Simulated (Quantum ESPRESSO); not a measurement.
# FeB2 (P6/mmm) in Quantum ESPRESSO: reference runs

Reference runs on FeB2: the cell as given and a disturbed copy, then over a range of volumes.

All numbers are computed with Quantum ESPRESSO 7.5; they aren't measurements. Logs are shortened: lines on timing, memory, paths and dates and some standing lists are left out, and cuts for length are marked.

## 1. The crystal as given

The structure is hexagonal, space group P6/mmm (No. 191). Conventional cell: a = 3.045 Å, b = 3.045 Å, c = 3.035 Å, α = 90.00°, β = 90.00°, γ = 120.00°. Fe (site symmetry 6/mmm) is surrounded by 12 B at 2.32 Å. B (site symmetry -6m2) has 3 B at 1.76 Å as nearest neighbours.

## 2. Single point, PBEsol, collinear spin, ferromagnetic start

pw.in

```
&CONTROL
  calculation = 'scf'
  prefix = 'pwscf'
  outdir = './tmp'
  pseudo_dir = './pseudo'
  tprnfor = .true.
  tstress = .true.
  disk_io = 'low'
/
&SYSTEM
  ibrav = 0
  celldm(1) = 8
  nat = 3
  ntyp = 2
  ecutwfc = 56
  ecutrho = 448
  nbnd = 21
  occupations = 'smearing'
  smearing = 'fd'
  degauss = 0.00367493
  nspin = 2
  starting_magnetization(1) = 0.1875
  starting_magnetization(2) = 0
/
&ELECTRONS
  conv_thr = 6d-10
  electron_maxstep = 120
  mixing_beta = 0.3
/
ATOMIC_SPECIES
Fe    55.8450 fe_pbesol_v1.5.uspp.F.UPF
B     10.8100 b_pbesol_v1.4.uspp.F.UPF
CELL_PARAMETERS alat
  0.7192770061857   0.0000000000000   0.0000000000000
 -0.3596385030928   0.6229121597092   0.0000000000000
  0.0000000000000   0.0000000000000   0.7169148485299
ATOMIC_POSITIONS crystal
Fe     0.0000000000    0.0000000000    0.0000000000
B      0.6666666667    0.3333333333    0.5000000000
B      0.3333333333    0.6666666667    0.5000000000
K_POINTS automatic
10 10 9 0 0 0
```

pp_density.in

```
&INPUTPP
  prefix = 'pwscf'
  outdir = './tmp'
  filplot = 'density.dat'
  plot_num = 0
/
&PLOT
  nfile = 1
  filepp(1) = 'density.dat'
  iflag = 3
  output_format = 6
  fileout = 'density.cube'
/
```

pp_potential.in

```
&INPUTPP
  prefix = 'pwscf'
  outdir = './tmp'
  filplot = 'potential.dat'
  plot_num = 11
/
&PLOT
  nfile = 1
  filepp(1) = 'potential.dat'
  iflag = 3
  output_format = 6
  fileout = 'potential.cube'
/
```

pp_spin.in

```
&INPUTPP
  prefix = 'pwscf'
  outdir = './tmp'
  filplot = 'spin.dat'
  plot_num = 6
/
&PLOT
  nfile = 1
  filepp(1) = 'spin.dat'
  iflag = 3
  output_format = 6
  fileout = 'spin.cube'
/
```

Potentials or basis: GBRV 1.5 PBEsol.

On the command line:

```console
$ OMP_NUM_THREADS=1 mpirun -n 2 pw.x -nk 2 -in pw.in > pw.out
$ OMP_NUM_THREADS=1 mpirun -n 1 pp.x -in pp_density.in > pp_density.out
$ OMP_NUM_THREADS=1 mpirun -n 1 pp.x -in pp_potential.in > pp_potential.out
$ OMP_NUM_THREADS=1 mpirun -n 1 pp.x -in pp_spin.in > pp_spin.out
```

pw.out:

```text
This program is part of the open-source Quantum ESPRESSO suite
     for quantum simulation of materials; please cite
         "P. Giannozzi et al., J. Phys.:Condens. Matter 21 395502 (2009);
         "P. Giannozzi et al., J. Phys.:Condens. Matter 29 465901 (2017);
         "P. Giannozzi et al., J. Chem. Phys. 152 154105 (2020);
     in publications or presentations arising from this work. More details at

     Message from routine setup:
     using ibrav=0 with symmetry is DISCOURAGED, use correct ibrav instead

     K-points division:     npool     =       2
     Subspace diagonalization in iterative solution of the eigenvalue problem:
     a serial algorithm will be used

     G-vector sticks info
     --------------------
     sticks:   dense  smooth     PW     G-vecs:    dense   smooth      PW
     Sum        1027     511    163                26409     9405    1593

     Using Slab Decomposition

     bravais-lattice index     =            0
     lattice parameter (alat)  =       8.0000  a.u.
     unit-cell volume          =     164.4601 (a.u.)^3
     number of atoms/cell      =            3
     number of atomic types    =            2
     number of electrons       =        22.00
     number of Kohn-Sham states=           21
     kinetic-energy cutoff     =      56.0000  Ry
     charge density cutoff     =     448.0000  Ry
     scf convergence threshold =      6.0E-10
     mixing beta               =       0.3000
     number of iterations used =            8  plain     mixing
     Exchange-correlation= SLA  PW   PSX  PSC
                           (   1   4  10   8   0   0   0)

     celldm(1)=   8.000000  celldm(2)=   0.000000  celldm(3)=   0.000000
     celldm(4)=   0.000000  celldm(5)=   0.000000  celldm(6)=   0.000000

     crystal axes: (cart. coord. in units of alat)
               a(1) = (   0.719277   0.000000   0.000000 )
               a(2) = (  -0.359639   0.622912   0.000000 )
               a(3) = (   0.000000   0.000000   0.716915 )

     reciprocal axes: (cart. coord. in units 2 pi/alat)
               b(1) = (  1.390285  0.802681 -0.000000 )
               b(2) = (  0.000000  1.605363  0.000000 )
               b(3) = (  0.000000 -0.000000  1.394866 )

     PseudoPot. # 1 for Fe read from file:
     fe_pbesol_v1.5.uspp.F.UPF
     Pseudo is Ultrasoft + core correction, Zval = 16.0
     Generated by new atomic code, or converted to UPF format
     Using radial grid of  861 points,  6 beta functions with:
                l(1) =   0
                l(2) =   0
                l(3) =   1
                l(4) =   1
                l(5) =   2
                l(6) =   2
     Q(r) pseudized with  8 coefficients,  rinner =    1.000   1.000   1.000
                                                       1.000   1.000

     PseudoPot. # 2 for B  read from file:
     b_pbesol_v1.4.uspp.F.UPF
     Pseudo is Ultrasoft + core correction, Zval =  3.0
     Generated by new atomic code, or converted to UPF format
     Using radial grid of  781 points,  4 beta functions with:
                l(1) =   0
                l(2) =   0
                l(3) =   1
                l(4) =   1
     Q(r) pseudized with  8 coefficients,  rinner =    1.100   1.100   1.100

     atomic species   valence    mass     pseudopotential
     Fe               16.00    55.84500     Fe( 1.00)
     B                 3.00    10.81000     B ( 1.00)

     Starting magnetic structure
     atomic species   magnetization
     Fe              0.188
     B               0.000

     24 Sym. Ops., with inversion, found

   Cartesian axes

     site n.     atom                  positions (alat units)
         1        Fe     tau(   1) = (   0.0000000   0.0000000   0.0000000  )
         2        B      tau(   2) = (   0.3596385   0.2076374   0.3584574  )
         3        B      tau(   3) = (  -0.0000000   0.4152748   0.3584574  )

     number of k points=    70  Fermi-Dirac smearing, width (Ry)=  0.0037
                       cart. coord. in units 2pi/alat
        k(    1) = (   0.0000000   0.0000000   0.0000000), wk =   0.0011111
        k(    2) = (   0.0000000   0.0000000   0.1549851), wk =   0.0022222
        k(    3) = (   0.0000000   0.0000000   0.3099702), wk =   0.0022222
        k(    4) = (   0.0000000   0.0000000   0.4649553), wk =   0.0022222
        k(    5) = (   0.0000000   0.0000000   0.6199404), wk =   0.0022222
        k(    6) = (   0.0000000   0.1605363   0.0000000), wk =   0.0066667
[... 62 lines left out ...]
        k(   69) = (   0.4170855   0.7224133   0.4649553), wk =   0.0133333
        k(   70) = (   0.4170855   0.7224133   0.6199404), wk =   0.0133333

     Dense  grid:    26409 G-vectors     FFT dimensions: (  40,  40,  40)

     Smooth grid:     9405 G-vectors     FFT dimensions: (  27,  27,  27)

     Check: negative core charge=   -0.000023
     Generating pointlists ...
     new r_m :   0.2263 (alat units)  1.8103 (a.u.) for type    1
     new r_m :   0.1713 (alat units)  1.3704 (a.u.) for type    2

     Initial potential from superposition of free atoms

     starting charge      20.9994, renormalised to      22.0000
     Starting wfcs are   21 randomized atomic wfcs

     Self-consistent Calculation

     iteration #  1     ecut=    56.00 Ry     beta= 0.30
     Davidson diagonalization with overlap
     ethr =  1.00E-02,  avg # of iterations =  3.0

     total energy              =    -261.97231140 Ry
     estimated scf accuracy    <       2.95310881 Ry

     total magnetization       =     2.62 Bohr mag/cell
     absolute magnetization    =     2.72 Bohr mag/cell

     iteration #  2     ecut=    56.00 Ry     beta= 0.30
     Davidson diagonalization with overlap
     ethr =  1.00E-02,  avg # of iterations =  2.0

     total energy              =    -262.36368573 Ry
     estimated scf accuracy    <       4.42901591 Ry

     total magnetization       =     0.71 Bohr mag/cell
     absolute magnetization    =     0.97 Bohr mag/cell

     iteration #  3     ecut=    56.00 Ry     beta= 0.30
     Davidson diagonalization with overlap
     ethr =  1.00E-02,  avg # of iterations =  1.1

     total energy              =    -262.90463457 Ry
     estimated scf accuracy    <       0.09837392 Ry

     total magnetization       =     2.57 Bohr mag/cell
     absolute magnetization    =     2.66 Bohr mag/cell

     iteration #  4     ecut=    56.00 Ry     beta= 0.30
     Davidson diagonalization with overlap
     ethr =  4.47E-04,  avg # of iterations =  1.5

     total energy              =    -262.91732079 Ry
     estimated scf accuracy    <       0.00481181 Ry

     total magnetization       =     2.42 Bohr mag/cell
     absolute magnetization    =     2.51 Bohr mag/cell

     iteration #  5     ecut=    56.00 Ry     beta= 0.30
     Davidson diagonalization with overlap
     ethr =  2.19E-05,  avg # of iterations =  1.9

     total energy              =    -262.91785616 Ry
     estimated scf accuracy    <       0.00063656 Ry

     total magnetization       =     2.40 Bohr mag/cell
     absolute magnetization    =     2.51 Bohr mag/cell

     iteration #  6     ecut=    56.00 Ry     beta= 0.30
     Davidson diagonalization with overlap
     ethr =  2.89E-06,  avg # of iterations =  2.2

     total energy              =    -262.91795803 Ry
     estimated scf accuracy    <       0.00004618 Ry

     total magnetization       =     2.40 Bohr mag/cell
     absolute magnetization    =     2.52 Bohr mag/cell

     iteration #  7     ecut=    56.00 Ry     beta= 0.30
     Davidson diagonalization with overlap
     ethr =  2.10E-07,  avg # of iterations =  2.0

     total energy              =    -262.91797442 Ry
     estimated scf accuracy    <       0.00001424 Ry

     total magnetization       =     2.40 Bohr mag/cell
     absolute magnetization    =     2.52 Bohr mag/cell

     iteration #  8     ecut=    56.00 Ry     beta= 0.30
     Davidson diagonalization with overlap
     ethr =  6.47E-08,  avg # of iterations =  1.3

     total energy              =    -262.91797860 Ry
     estimated scf accuracy    <       0.00000360 Ry

     total magnetization       =     2.40 Bohr mag/cell
     absolute magnetization    =     2.52 Bohr mag/cell

     iteration #  9     ecut=    56.00 Ry     beta= 0.30
     Davidson diagonalization with overlap
     ethr =  1.64E-08,  avg # of iterations =  1.3

     total energy              =    -262.91797986 Ry
     estimated scf accuracy    <       0.00000479 Ry

     total magnetization       =     2.40 Bohr mag/cell
     absolute magnetization    =     2.51 Bohr mag/cell

     iteration # 10     ecut=    56.00 Ry     beta= 0.30
     Davidson diagonalization with overlap
     ethr =  1.64E-08,  avg # of iterations =  1.2

     total energy              =    -262.91798044 Ry
     estimated scf accuracy    <       0.00000111 Ry

     total magnetization       =     2.39 Bohr mag/cell
     absolute magnetization    =     2.51 Bohr mag/cell

     iteration # 11     ecut=    56.00 Ry     beta= 0.30
     Davidson diagonalization with overlap
     ethr =  5.04E-09,  avg # of iterations =  1.0

     total energy              =    -262.91798041 Ry
     estimated scf accuracy    <       0.00000086 Ry

     total magnetization       =     2.39 Bohr mag/cell
     absolute magnetization    =     2.51 Bohr mag/cell

     iteration # 12     ecut=    56.00 Ry     beta= 0.30
     Davidson diagonalization with overlap
     ethr =  3.93E-09,  avg # of iterations =  1.2

     total energy              =    -262.91798066 Ry
     estimated scf accuracy    <       0.00000016 Ry

     total magnetization       =     2.39 Bohr mag/cell
     absolute magnetization    =     2.51 Bohr mag/cell

     iteration # 13     ecut=    56.00 Ry     beta= 0.30
     Davidson diagonalization with overlap
     ethr =  7.15E-10,  avg # of iterations =  1.9

     total energy              =    -262.91798075 Ry
     estimated scf accuracy    <          2.0E-09 Ry

     total magnetization       =     2.39 Bohr mag/cell
     absolute magnetization    =     2.51 Bohr mag/cell

     iteration # 14     ecut=    56.00 Ry     beta= 0.30
     Davidson diagonalization with overlap
     ethr =  9.02E-12,  avg # of iterations =  2.0

     Magnetic moment per site  (integrated on atomic sphere of radius R)
     atom   1 (R=0.226)  charge= 14.0579  magn=  2.2092
     atom   2 (R=0.171)  charge=  1.3516  magn=  0.0525
     atom   3 (R=0.171)  charge=  1.3516  magn=  0.0525

     End of self-consistent calculation

     Number of k-points >= 100: set verbosity='high' to print the bands.

     the Fermi energy is    15.1125 ev

!    total energy              =    -262.91798076 Ry
     estimated scf accuracy    <          3.5E-10 Ry
     smearing contrib. (-TS)   =      -0.00126313 Ry
     internal energy E=F+TS    =    -262.91671763 Ry

     The total energy is F=E-TS. E is the sum of the following terms:
     one-electron contribution =    -141.83334768 Ry
     hartree contribution      =      82.81882765 Ry
     xc contribution           =     -34.87172922 Ry
     ewald contribution        =    -169.03046839 Ry

     total magnetization       =     2.39 Bohr mag/cell
     absolute magnetization    =     2.51 Bohr mag/cell

     convergence has been achieved in  14 iterations

     Forces acting on atoms (cartesian axes, Ry/au):

     atom    1 type  1   force =     0.00000000   -0.00000000    0.00000000
     atom    2 type  2   force =     0.00000000    0.00000000    0.00000000
     atom    3 type  2   force =     0.00000000    0.00000000   -0.00000000

     Total force =     0.000000     Total SCF correction =     0.000000

     Computing stress (Cartesian axis) and pressure

          total   stress  (Ry/bohr**3)                   (kbar)     P=     -167.31
  -0.00122561   0.00000000  -0.00000000         -180.29        0.00       -0.00
   0.00000000  -0.00122561  -0.00000000            0.00     -180.29       -0.00
  -0.00000000  -0.00000000  -0.00096091           -0.00       -0.00     -141.35

=------------------------------------------------------------------------------=
   JOB DONE.
=------------------------------------------------------------------------------=
```

Wall time 37 s (2 MPI ranks of Arm Neoverse V2, shared host); peak memory 0.26 GiB.

Results:

```yaml
Free_energy: -3577.1814 eV
Pressure: -16.7 GPa
Band_gap_on_the_k_mesh: none (metal or under the smearing width)
Net_moment: 2.39 μB per cell
Absolute_moment: 2.51 μB per cell
Site_moments: Fe +2.21; B +0.05 μB
Valence_electrons_inside_the_program's_atomic_spheres: Fe 14.06; B 1.35
```

Caveat: so large a pressure means that the cell lies far from this level's equilibrium, or that cutoff or potentials fall short; a cell with one magnetic atom can't hold antiferromagnetic order, which such compounds often take.

## 3. Single point, PBEsol, collinear spin, ferromagnetic start, 7.64 Å³/atom

pw.in: that of step 2 with these lines changed.

```diff
@@ -7,3 +7,3 @@
   tstress = .true.
-  disk_io = 'low'
+  disk_io = 'nowf'
 /
@@ -11,3 +11,2 @@
   ibrav = 0
-  celldm(1) = 8
   nat = 3
@@ -32,6 +31,6 @@
 B     10.8100 b_pbesol_v1.4.uspp.F.UPF
-CELL_PARAMETERS alat
-  0.7192770061857   0.0000000000000   0.0000000000000
- -0.3596385030928   0.6229121597092   0.0000000000000
-  0.0000000000000   0.0000000000000   0.7169148485299
+CELL_PARAMETERS angstrom
+   2.9828397010    0.0000000000    0.0000000000
+  -1.4914198505    2.5832149565    0.0000000000
+   0.0000000000    0.0000000000    2.9730438400
 ATOMIC_POSITIONS crystal
```

Potentials or basis: GBRV 1.5 PBEsol.

On the command line:

```console
$ OMP_NUM_THREADS=1 mpirun -n 2 pw.x -nk 2 -in pw.in > pw.out
```

Run time: 49 s. Hardware: 2 MPI ranks of Arm Neoverse V2, shared host; peak memory 0.26 GiB.

The run converged. Its results:

| Quantity | Value |
| --- | --- |
| Free energy | -3577.3039 eV |
| Pressure | -11.2 GPa |
| Band gap on the k mesh | none (metal or under the smearing width) |
| Net moment | 1.47 μB per cell |
| Absolute moment | 1.56 μB per cell |
| Site moments | Fe +1.39; B +0.02 μB |
| Valence electrons inside the program's atomic spheres | Fe 14.03; B 1.32 |

Caveat: a cell with one magnetic atom can't hold antiferromagnetic order, which such compounds often take.

## 4. Single point, PBEsol, collinear spin, ferromagnetic start, 7.80 Å³/atom

pw.in: that of step 3 with these lines changed.

```diff
@@ -32,5 +32,5 @@
 CELL_PARAMETERS angstrom
-   2.9828397010    0.0000000000    0.0000000000
-  -1.4914198505    2.5832149565    0.0000000000
-   0.0000000000    0.0000000000    2.9730438400
+   3.0038463065    0.0000000000    0.0000000000
+  -1.5019231533    2.6014072105    0.0000000000
+   0.0000000000    0.0000000000    2.9939814582
 ATOMIC_POSITIONS crystal
```

On the command line:

```console
$ OMP_NUM_THREADS=1 mpirun -n 2 pw.x -nk 2 -in pw.in > pw.out
```

Wall time 36 s (2 MPI ranks of Arm Neoverse V2, shared host); peak memory 0.26 GiB.

It converged, with:

```
Free energy                                           : -3577.2691 eV
Pressure                                              : -12.2 GPa
Band gap on the k mesh                                : none (metal or under the smearing width)
Net moment                                            : 1.95 μB per cell
Absolute moment                                       : 2.05 μB per cell
Site moments                                          : Fe +1.82; B +0.04 μB
Valence electrons inside the program's atomic spheres : Fe 14.03; B 1.33
```

Caveat: a cell with one magnetic atom can't hold antiferromagnetic order, which such compounds often take.

## 5. Single point, PBEsol, collinear spin, ferromagnetic start, 7.96 Å³/atom

pw.in: that of step 4 with these lines changed.

```diff
@@ -32,5 +32,5 @@
 CELL_PARAMETERS angstrom
-   3.0038463065    0.0000000000    0.0000000000
-  -1.5019231533    2.6014072105    0.0000000000
-   0.0000000000    0.0000000000    2.9939814582
+   3.0245631426    0.0000000000    0.0000000000
+  -1.5122815713    2.6193485168    0.0000000000
+   0.0000000000    0.0000000000    3.0146302587
 ATOMIC_POSITIONS crystal
```

On the command line:

```console
$ OMP_NUM_THREADS=1 mpirun -n 2 pw.x -nk 2 -in pw.in > pw.out
```

It took 35 s on 2 MPI ranks of Arm Neoverse V2, shared host; peak memory 0.26 GiB.

It converged, with:

* Free energy: -3577.2284 eV
* Pressure: -14.5 GPa
* Band gap on the k mesh: none (metal or under the smearing width)
* Net moment: 2.19 μB per cell
* Absolute moment: 2.29 μB per cell
* Site moments: Fe +2.03; B +0.05 μB
* Valence electrons inside the program's atomic spheres: Fe 14.04; B 1.34

Caveat: a cell with one magnetic atom can't hold antiferromagnetic order, which such compounds often take.

## 6. Single point, PBEsol, collinear spin, ferromagnetic start, 8.12 Å³/atom

pw.in: that of step 5 with these lines changed.

```diff
@@ -32,5 +32,5 @@
 CELL_PARAMETERS angstrom
-   3.0245631426    0.0000000000    0.0000000000
-  -1.5122815713    2.6193485168    0.0000000000
-   0.0000000000    0.0000000000    3.0146302587
+   3.0450000000    0.0000000000    0.0000000000
+  -1.5225000000    2.6370473545    0.0000000000
+   0.0000000000    0.0000000000    3.0350000000
 ATOMIC_POSITIONS crystal
```

Potentials or basis: GBRV 1.5 PBEsol.

On the command line:

```console
$ OMP_NUM_THREADS=1 mpirun -n 2 pw.x -nk 2 -in pw.in > pw.out
```

Wall time 33 s (2 MPI ranks of Arm Neoverse V2, shared host); peak memory 0.26 GiB.

The run converged. Its results:

* Free energy: -3577.1814 eV
* Pressure: -16.7 GPa
* Band gap on the k mesh: none (metal or under the smearing width)
* Net moment: 2.39 μB per cell
* Absolute moment: 2.51 μB per cell
* Site moments: Fe +2.21; B +0.05 μB
* Valence electrons inside the program's atomic spheres: Fe 14.06; B 1.35

Caveat: a cell with one magnetic atom can't hold antiferromagnetic order, which such compounds often take.

## 7. Single point, PBEsol, collinear spin, ferromagnetic start, 8.29 Å³/atom

pw.in: that of step 6 with these lines changed.

```diff
@@ -32,5 +32,5 @@
 CELL_PARAMETERS angstrom
-   3.0450000000    0.0000000000    0.0000000000
-  -1.5225000000    2.6370473545    0.0000000000
-   0.0000000000    0.0000000000    3.0350000000
+   3.0651661506    0.0000000000    0.0000000000
+  -1.5325830753    2.6545117532    0.0000000000
+   0.0000000000    0.0000000000    3.0550999235
 ATOMIC_POSITIONS crystal
```

On the command line:

```console
$ OMP_NUM_THREADS=1 mpirun -n 2 pw.x -nk 2 -in pw.in > pw.out
```

Wall time 32 s (2 MPI ranks of Arm Neoverse V2, shared host); peak memory 0.26 GiB.

Results (log left out):

| Property | Result |
| --- | --- |
| Free energy | -3577.1267 eV |
| Pressure | -19.5 GPa |
| Band gap on the k mesh | none (metal or under the smearing width) |
| Net moment | 2.50 μB per cell |
| Absolute moment | 2.62 μB per cell |
| Site moments | Fe +2.31; B +0.05 μB |
| Valence electrons inside the program's atomic spheres | Fe 14.07; B 1.36 |

Caveat: a cell with one magnetic atom can't hold antiferromagnetic order, which such compounds often take.

(Part 1 of 2 ends here.)
